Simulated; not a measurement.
**ZnPt: response to strain**

Aim: deform ZnPt (equal xy, yz and zx engineering shear strains of -1 %) and compute stress, forces and field gradients with LAPW, PAW and all-electron datasets made for the crystal.

Computed with an electronic-structure code (DFT PBEsol, scalar-relativistic, unless a step's input says otherwise).

## 1. Starting point

Symmetry: P4/mmm, No. 123, tetragonal system. The conventional cell has a = 2.864 Å, b = 2.864 Å, c = 3.510 Å, α = 90.00°, β = 90.00°, γ = 90.00°. Zn (site symmetry 4/mmm) is surrounded by 8 Pt at 2.68 Å and 4 Zn at 2.86 Å. Pt (site symmetry 4/mmm) is surrounded by 8 Zn at 2.68 Å and 4 Pt at 2.86 Å.

As a file:

```
CELL_PARAMETERS angstrom
2.86400 0.00000 0.00000
0.00000 2.86400 0.00000
0.00000 0.00000 3.51000
ATOMIC_POSITIONS crystal
Zn 0.50000 0.50000 0.50000
Pt 0.00000 0.00000 0.00000
```

Atoms are numbered in the order of the input: Zn1, Pt2.

## 2. After the deformation

Space group P4/mmm before, C2/m after.

## 3. All-electron LAPW

input.yaml reads:

```yaml
crystal:
  lattice:
    - [2.864, -0.01432, -0.01432]
    - [-0.01432, 2.864, -0.01432]
    - [-0.01755, -0.01755, 3.51]
  atoms:
    - { symbol: Zn, position: [0.5, 0.5, 0.5] }
    - { symbol: Pt, position: [0.0, 0.0, 0.0] }
kpoints:
  mp_grid: { grid: [11, 11, 9] }
  band_path:
    path:
      - [0.0, 0.0, 0.0]
      - [-0.5, 0.5, 0.0]
      - [-0.5, 0.5, 0.5]
      - [0.0, 0.0, 0.5]
      - [0.0, 0.0, 0.0]
      - [-0.5, 0.0, 0.5]
      - [0.0, 0.0, 0.0]
      - [-0.5, 0.0, 0.0]
    npoints: 5
scf:
  occupations: { method: fermi_dirac, width: 0.05 }
hamiltonian:
  xc: pbesol
  pseudopotentials: { kind: all_electron, lapw: { basis_error: 0.00025 } }
output:
  forces: true
  stress: true
  eigenvalues: true
```

Command:

```bash
$ dft run input.yaml --threads 1 --pin off --max-ram 3072MiB --backend cpu --events-out ev --progress --plain --runs-dir out
```

Output:

```text
LAPW: plane waves up to 9.275 Å⁻¹, error target 2.5e-4 eV per atom; small_component_spin mean_spin; Zn in spheres of 1.297 Å, 20 of its electrons in bands, Dirac shells []; Pt in spheres of 1.356 Å, 42 of its electrons in bands, Dirac shells []
Engine: dft
Pseudopotentials: kind: all_electron
Pseudopotential: Zn, LAPW, valence charge 20, Koelling and Harmon's equation, gaussian nucleus
Pseudopotential: Pt, LAPW, valence charge 42, Koelling and Harmon's equation, gaussian nucleus
Functional definition: PBEsol
  exchange = pbesol_x
  correlation = pbesol_c
Crystal: 2 atoms, lattice volume = 28.789 Å³
Basis set: ecut = 327.7907667646161 eV, 389 PW (Γ), exchange–correlation at level 2
Bands: 38, of which v1, the nominal top of the filled ones, is band 31 counted from 1 (30 counted from 0)
Symmetry: 4 space group operations
Space group: C2/m (ITA 12), of the structure as read, at distance tolerance 3.1e-5 Å
k-points: 300 of 1089
Non-local potential: Zn, projectors of the file, none
Non-local potential: Pt, projectors of the file, none
Initial density: superposition of atomic densities (chi_scale 0.1, normalization cell, long waves kept (reshape's long-wave potential 0.00 eV rms))
Initial wavefunctions: plane waves of lowest kinetic energy (no species holds an atomic orbital)
Functional: x = pbesol(κ = 0.804, μ = 0.12345679012345678), c = pbesol(β = 0.046)
iter 1 solved again at ethr=2.18e-4 eV; its pass at ethr=1.00e-1 eV (dr2=1.35e-1 eV) is discarded
SCF iter   1: F=—  HF=-549654.608407 eV  |F-HF|=—  |Δ(HF+E_count)|=         —  Δρ=2.92e-2  dr2=1.36e-1  ethr=2.18e-4  ⟨swp⟩=3.0  Hψ=72383  notcnv=0
preconditioner: auto → none  [insulator: Δε(μ)=0.174 eV  Ē_g=14.554 eV  σ=0.050 eV  W_gap=0.68  n_scr=16 (ndim 8)  ℏωp=32.5 eV  f_vac=0.000  D(μ)=0.24/eV (n_scr^D=0)  ε∞_Penn≈6.0]
SCF iter   2: F=—  HF=-549654.320848 eV  |F-HF|=—  |Δ(HF+E_count)|=   2.88e-1  Δρ=1.34e-2  dr2=1.12e-1  ethr=2.18e-4  ⟨swp⟩=2.1  Hψ=34834  notcnv=0
iter 3 solved again at ethr=1.04e-5 eV; its pass at ethr=1.80e-4 eV (dr2=6.43e-3 eV) is discarded
SCF iter   3: F=—  HF=-549654.193566 eV  |F-HF|=—  |Δ(HF+E_count)|=   1.27e-1  Δρ=6.66e-3  dr2=6.43e-3  ethr=1.04e-5  ⟨swp⟩=2.0  Hψ=57859  notcnv=0
SCF iter   4: F=—  HF=-549654.189122 eV  |F-HF|=—  |Δ(HF+E_count)|=         —  Δρ=2.84e-3  dr2=4.25e-3  ethr=1.04e-5  ⟨swp⟩=2.0  Hψ=32671  notcnv=0
the basis was enlarged: its passes take 1.5 MiB over the memory plan, 1 of 1 planned eigensolver slots
SCF iter   5: F=—  HF=-549654.184593 eV  |F-HF|=—  |Δ(HF+E_count)|=   4.53e-3  Δρ=6.90e-4  dr2=8.29e-5  ethr=6.85e-6  ⟨swp⟩=2.0  Hψ=32472  notcnv=0
SCF iter   6: F=—  HF=-549654.184578 eV  |F-HF|=—  |Δ(HF+E_count)|=   1.54e-5  Δρ=1.68e-4  dr2=6.49e-6  ethr=1.34e-7  ⟨swp⟩=2.0  Hψ=32667  notcnv=0
SCF iter   7: F=—  HF=-549654.184575 eV  |F-HF|=—  |Δ(HF+E_count)|=   2.38e-6  Δρ=1.80e-5  dr2=7.29e-8  ethr=1.05e-8  ⟨swp⟩=2.0  Hψ=32666  notcnv=0
SCF iter   8: F=-549654.184575 eV  HF=-549654.184575 eV  |F-HF|=6.87e-9  |Δ(HF+E_count)|=   4.17e-8  Δρ=3.72e-6  dr2=5.41e-9  ethr=1.18e-10  ⟨swp⟩=2.0  Hψ=32667  notcnv=0
SCF 1 converged in 8 iterations: F = -549654.184575 eV  dr2 = 5.41e-9
NSCF: frozen V_eff on 36 k-points
SCF converged after 8 iterations
Free energy (F): -549654.184575 eV
Harris-Foulkes:  -549654.184575 eV  (|F-HF|=6.87e-9)
Internal energy: -549654.179214 eV  (E = F + TS)
E sigma→0 (E₀):  -549654.181895 eV
Entropy (-TS):   -0.005361 eV (-2.681 meV/atom)
Fermi energy:    22.064733 eV
--- Per-component energies (eV) ---
  E_band       = -3946.065811
  E_kinetic    = 618403.800577
  E_xc         = -11465.885209
  E_electrostatic = -1156592.094582  (all electrons and nuclei)
  E_smearing   = -0.005361  (= −TS)
  E_closure    = 0.000000  (closes the sum)
  E_atoms      = -549644.513884  (free atoms, spherical and without spin; not in F)
  Σ components = -549654.184575   (vs F -549654.184575, Δ=0.00e0)
  Basis errors (estimates in eV, not in F): energy 6.2e-5 per atom: plane waves 5.3e-5 (2.8e-5 summed), levels above the bands 3.7e-145, relativity 7.5e-9, radial functions 8.9e-6, core shells 2.1e-7; eigenvalues (radial functions only) 9.8e-7; not estimated: angular momenta, meshes, grids; target (lapw.basis_error) 2.5e-4; muffin-tin radii Zn 1.297 Å, Pt 1.356 Å
--- Forces (eV/Å), atoms counted from 1 ---
  atom   1  Zn    -0.00000000     0.00000000     0.00000000
  atom   2  Pt    -0.00000000     0.00000000     0.00000000
  max |Σ_I F_I| component: 1.77e-30 eV/Å
--- Stress (GPa, compression-positive) ---
       -5.809053       0.430574       0.763588
        0.430574      -5.809053       0.763588
        0.763588       0.763588      -5.756279
  P = ⅓ Tr σ = -5.7915 GPa (-57.915 kbar)
--- Band table (eV; the first three rows and the last of 300) ---
  k-point 0: bands = ["-280.7455", "-280.7389", "-280.7357", "-280.7341", "-280.6903", "-103.3801", "-76.1482", "-57.7114", "-57.7090", "-57.6850", "-44.6971", "-44.6913", "-44.6895", "-44.6837", "-44.6578", "-44.6565", "-44.6561", "-30.3374", "-30.2674", "-30.2639", "11.7272", "14.4529", "14.5084", "15.2450", "15.2769", "15.4951", "17.5526", "18.1716", "20.6295", "20.6318", "21.1983", "24.5463", "30.4530", "30.4745", "30.9921", "37.1636", "37.6048", "39.3525"]
  k-point 1: bands = ["-280.7455", "-280.7389", "-280.7357", "-280.7341", "-280.6903", "-103.3801", "-76.1482", "-57.7114", "-57.7090", "-57.6850", "-44.6971", "-44.6913", "-44.6895", "-44.6837", "-44.6578", "-44.6565", "-44.6561", "-30.3393", "-30.2674", "-30.2638", "11.9083", "14.4964", "14.5409", "15.2583", "15.2877", "15.5004", "17.5158", "18.1066", "20.5112", "20.5154", "21.1899", "23.6717", "30.8078", "30.8217", "32.1747", "36.5012", "37.4958", "40.1980"]
  k-point 2: bands = ["-280.7455", "-280.7389", "-280.7357", "-280.7341", "-280.6903", "-103.3801", "-76.1481", "-57.7114", "-57.7090", "-57.6851", "-44.6971", "-44.6913", "-44.6895", "-44.6838", "-44.6578", "-44.6565", "-44.6561", "-30.3442", "-30.2672", "-30.2636", "12.4369", "14.6073", "14.6270", "15.2932", "15.3164", "15.5139", "17.4185", "17.8539", "20.2226", "20.2420", "21.1686", "22.0946", "31.7911", "31.7972", "34.6929", "35.5482", "37.1744", "40.6939"]
  k-point 299: bands = ["-280.7455", "-280.7389", "-280.7357", "-280.7341", "-280.6903", "-103.3793", "-76.1344", "-57.7182", "-57.7160", "-57.6842", "-44.6963", "-44.6926", "-44.6908", "-44.6833", "-44.6580", "-44.6562", "-44.6559", "-30.4226", "-30.4221", "-30.3192", "14.7937", "14.9603", "14.9781", "15.5134", "15.7235", "16.5871", "17.0181", "17.2032", "20.7715", "22.0867", "24.9372", "25.8089", "27.2033", "27.3788", "29.3415", "29.6258", "30.5459", "32.2697"]
```

Wall time 2.1 min (1 thread of Intel Xeon Platinum 8259CL at 2.50GHz (Skylake/Cascade Lake), shared host); peak memory 1.3 GiB.

This run gives: pressure -5.79 GPa; no gap.

## 4. Frozen-core PAW

input.yaml reads:

```yaml
crystal:
  lattice:
    - [2.864, -0.01432, -0.01432]
    - [-0.01432, 2.864, -0.01432]
    - [-0.01755, -0.01755, 3.51]
  atoms:
    - { symbol: Zn, position: [0.5, 0.5, 0.5] }
    - { symbol: Pt, position: [0.0, 0.0, 0.0] }
kpoints:
  mp_grid: { grid: [11, 11, 9] }
scf:
  occupations: { method: fermi_dirac, width: 0.05 }
hamiltonian:
  xc: pbesol
  pseudopotentials: { kind: paw }
output:
  forces: true
  stress: true
  eigenvalues: true
  efg: { contact_densities: true }
  write_density: true
  write_potential: true
  elf: true
  volumetric_format: npy
```

Command:

```bash
$ dft run input.yaml --threads 1 --pin off --max-ram 3072MiB --backend cpu --events-out ev --progress --plain --runs-dir out
```

Output:

```text
Pt: output.efg is read without spin–orbit coupling, which moves field gradients at and beside such atoms by some per cent and up to a factor of two; PAW files take it under magnetization.noncollinear and magnetization.spin_orbit
[... 1 set-up line as earlier in the session ...]
Pseudopotentials: kind: paw
Pseudopotential: Zn, paw, valence charge 12, recommended cutoff 420 eV (normal)
Pseudopotential: Pt, paw, valence charge 18, recommended cutoff 420 eV (normal)
[... 3 set-up lines as earlier in the session ...]
Crystal: 2 atoms, lattice volume = 28.789 Å³
Basis set: ecut = 420 eV, 563 PW (Γ), exchange–correlation on 40×40×48 points (8 copies of the dense FFT grid, shifted against one another)
Bands: 19, of which v1, the nominal top of the filled ones, is band 15 counted from 1 (14 counted from 0)
[... 2 set-up lines as earlier in the session ...]
k-points: 300 of 1089
Non-local potential: Zn, projectors of the file, l = 0: 2, l = 1: 2, l = 2: 3, l = 3: 1
Non-local potential: Pt, projectors of the file, l = 0: 3, l = 1: 2, l = 2: 2, l = 3: 1
PAW form: soft (Blöchl's): semilocal exchange-correlation on the pseudo side does not see the compensation charge
PAW frozen core: Zn, regenerated for the run's functional, and the local potential with it (the file was generated under x = pbe(κ = 0.804, μ = 0.2195149727645171), c = pbe(β = 0.06672455060314922))
PAW frozen core: Pt, regenerated for the run's functional, and the local potential with it (the file was generated under x = pbe(κ = 0.804, μ = 0.2195149727645171), c = pbe(β = 0.06672455060314922))
PAW one-centre angular grid: Zn, 590 points (default); XC on 64 Gauss nodes
PAW one-centre angular grid: Pt, 590 points (default); XC on 64 Gauss nodes
Initial density: superposition of atomic densities (neutral atoms: chi_scale 0, normalization atom), corrected by the library's trained network
Initial wavefunctions: pseudopotential atomic-orbital guess
[... 1 set-up line as earlier in the session ...]
SCF iter   1: F=—  HF=-15665.854786 eV  |F-HF|=—  |Δ(HF+E_count)|=         —  Δρ=9.93e-3  dr2=2.93e-2  ethr=1.77e-3  ⟨swp⟩=5.4  Hψ=24650  notcnv=0
preconditioner: auto → none  [metal: Δε(μ)=0.018 eV  Ē_g=11.615 eV  σ=0.050 eV  W_gap=0.09  n_scr=6 (ndim 8)  ℏωp=32.5 eV  f_vac=0.000  D(μ)=0.61/eV (n_scr^D=2)  sad-step TF]
SCF iter   2: F=—  HF=-15665.851417 eV  |F-HF|=—  |Δ(HF+E_count)|=   3.37e-3  Δρ=5.63e-3  dr2=1.29e-2  ethr=9.76e-5  ⟨swp⟩=1.8  Hψ=8659  notcnv=0  defer=1
SCF iter   3: F=—  HF=-15665.849346 eV  |F-HF|=—  |Δ(HF+E_count)|=   2.07e-3  Δρ=3.09e-3  dr2=1.69e-3  ethr=4.31e-5  ⟨swp⟩=2.4  Hψ=9248  notcnv=0  defer=1
SCF iter   4: F=—  HF=-15665.848529 eV  |F-HF|=—  |Δ(HF+E_count)|=   8.17e-4  Δρ=5.13e-4  dr2=3.23e-5  ethr=5.62e-6  ⟨swp⟩=2.0  Hψ=9327  notcnv=0  defer=1
SCF iter   5: F=—  HF=-15665.848511 eV  |F-HF|=—  |Δ(HF+E_count)|=   1.74e-5  Δρ=6.48e-5  dr2=9.00e-7  ethr=1.08e-7  ⟨swp⟩=2.6  Hψ=10999  notcnv=0  defer=12
SCF iter   6: F=-15665.848511 eV  HF=-15665.848511 eV  |F-HF|=8.67e-9  |Δ(HF+E_count)|=   2.13e-8  Δρ=1.04e-5  dr2=1.65e-8  ethr=3.33e-10  ⟨swp⟩=8.8  Hψ=39206  notcnv=0
SCF 1 converged in 6 iterations: F = -15665.848511 eV  dr2 = 1.65e-8
SCF converged after 6 iterations
Free energy (F): -15665.848511 eV
Harris-Foulkes:  -15665.848511 eV  (|F-HF|=8.67e-9)
Internal energy: -15665.843137 eV  (E = F + TS)
E sigma→0 (E₀):  -15665.845824 eV
Entropy (-TS):   -0.005374 eV (-2.687 meV/atom)
Fermi energy:    17.688288 eV
--- Per-component energies (eV) ---
  E_band       = -91.724848
  E_kinetic    = 770.503289
  E_local      = -3006.566958  (includes V_loc(G=0)·N_el)
  E_nonlocal   = 816.838754
  E_hartree    = 1184.607176
  E_xc         = -397.075749
  E_vxc        = -356.320301  (∫ρ·V_xc dr)
  E_paw        = -11106.175255  (= ΣΔE_a)
  E_vpaw       = -685.390450  (= ΣTr[D̂ρ^β])
  E_aug_tail   = -0.000159  (compensation charges beyond the density's cutoff)
  E_ewald      = -3929.058572
  E_core_change = 1.084336  (= ΣΔE_core)
  E_smearing   = -0.005374  (= −TS)
  E_closure    = 0.000000  (closes the sum)
  Σ components = -15665.848511   (vs F -15665.848511, Δ=0.00e0)
--- Forces (eV/Å), atoms counted from 1 ---
  atom   1  Zn     0.00000000     0.00000000    -0.00000000
  atom   2  Pt     0.00000000     0.00000000     0.00000000
  max |Σ_I F_I| component: 4.73e-30 eV/Å
--- Stress (GPa, compression-positive) ---
       -5.821327       0.428703       0.763058
        0.428703      -5.821327       0.763058
        0.763058       0.763058      -5.801010
  P = ⅓ Tr σ = -5.8146 GPa (-58.146 kbar)
--- PAW observables at the nuclei: V_zz in 10²¹ V/m², potentials from the cell's mean, atoms counted from 1 ---
  atom   1  Zn V_zz =    -2.215319   η = 0.0417   by run symmetry: allowed
            electrostatic potential = -3955.345215 V   contact ρ = 166270.051421 e/Å³
  atom   2  Pt V_zz =   +16.409714   η = 0.0353   by run symmetry: allowed
            electrostatic potential = -16122.730259 V   contact ρ = 12069313.961304 e/Å³
--- Band table (eV; the first three rows and the last of 300) ---
  k-point 0: bands = ["-80.5313", "-34.7219", "-34.6510", "-34.6473", "7.3512", "10.0750", "10.1280", "10.8644", "10.8963", "11.1126", "13.1752", "13.7947", "16.2521", "16.2543", "16.8216", "20.1712", "26.0766", "26.0981", "26.6146"]
  k-point 1: bands = ["-80.5312", "-34.7238", "-34.6509", "-34.6472", "7.5322", "10.1184", "10.1603", "10.8776", "10.9072", "11.1179", "13.1384", "13.7297", "16.1336", "16.1378", "16.8132", "19.2961", "26.4314", "26.4454", "27.7973"]
  k-point 2: bands = ["-80.5311", "-34.7286", "-34.6507", "-34.6470", "8.0608", "10.2291", "10.2463", "10.9126", "10.9359", "11.1314", "13.0412", "13.4770", "15.8448", "15.8643", "16.7918", "17.7182", "27.4147", "27.4207", "30.3162"]
  k-point 299: bands = ["-80.5175", "-34.8060", "-34.8054", "-34.7034", "10.4122", "10.5803", "10.5979", "11.1340", "11.3412", "12.2107", "12.6406", "12.8255", "16.3936", "17.7091", "20.5631", "21.4358", "22.8300", "23.0051", "24.9634"]
```

Run time: 15 s. Hardware: 1 thread of Intel Xeon Platinum 8259CL at 2.50GHz (Skylake/Cascade Lake), shared host; peak memory 0.5 GiB.

Result: pressure -5.81 GPa; no gap; Vzz Zn1 -2.22 (η = 0.04), Pt2 16.41 (η = 0.04) (10²¹ V/m²).

The fields are shown in the conventional cell of this run's space group, carried over from its grid by interpolation.

Density in a lattice plane of the grid's cell (edges 4.03 and 3.51 Å, at 0.000 of the third edge), which holds Zn and Pt.

Ten even steps from ' ' (0.13 e/Å³) to '@' (37.56 e/Å³):
```
::::::..                                  ..::::
::::....                                  ....::
....                                        ....
                                                
                                                
                                                
                      ..::....                  
                    ::++##++::..                
                  ..==%%@@%%==..                
                  ..::++##++::                  
                    ....::..                    
                                                
                                                
                                                
......                                        ..
::::....                                  ....::
::::::..                                  ..::::
--::::....                              ....::::
```
Columns run along the first of these edges and rows up along the second, over one cell in 24 and 18 even steps from the bottom left corner. Atoms in the plane (fractional): Zn at (0.50, 0.50), Pt at (0.00, 0.00).

ELF in the same plane.

Ten even steps from '0' (0.00) to '9' (0.68):
```
999986443322222334468999
999875443332223334467899
988765443322222334456788
776554433222222233445567
554444332222222223344445
444443322211011222334444
333333222100000122233333
223332221000000012223332
222222221000000012222222
223332221000000012223332
333333222100000122233333
444443322211011222334444
554444332222222223344445
776554433222222233445567
988765443322222334456788
999876443332223334457899
999986443322222334468999
999987543322222334578999
```
Columns run along the first of these edges and rows up along the second, over one cell in 24 and 18 even steps from the bottom left corner. Atoms in the plane (fractional): Zn at (0.50, 0.50), Pt at (0.00, 0.00).

Both are smooth fields of the valence electrons: close to the nuclei they are not physical.

[end of part 1 of 2]
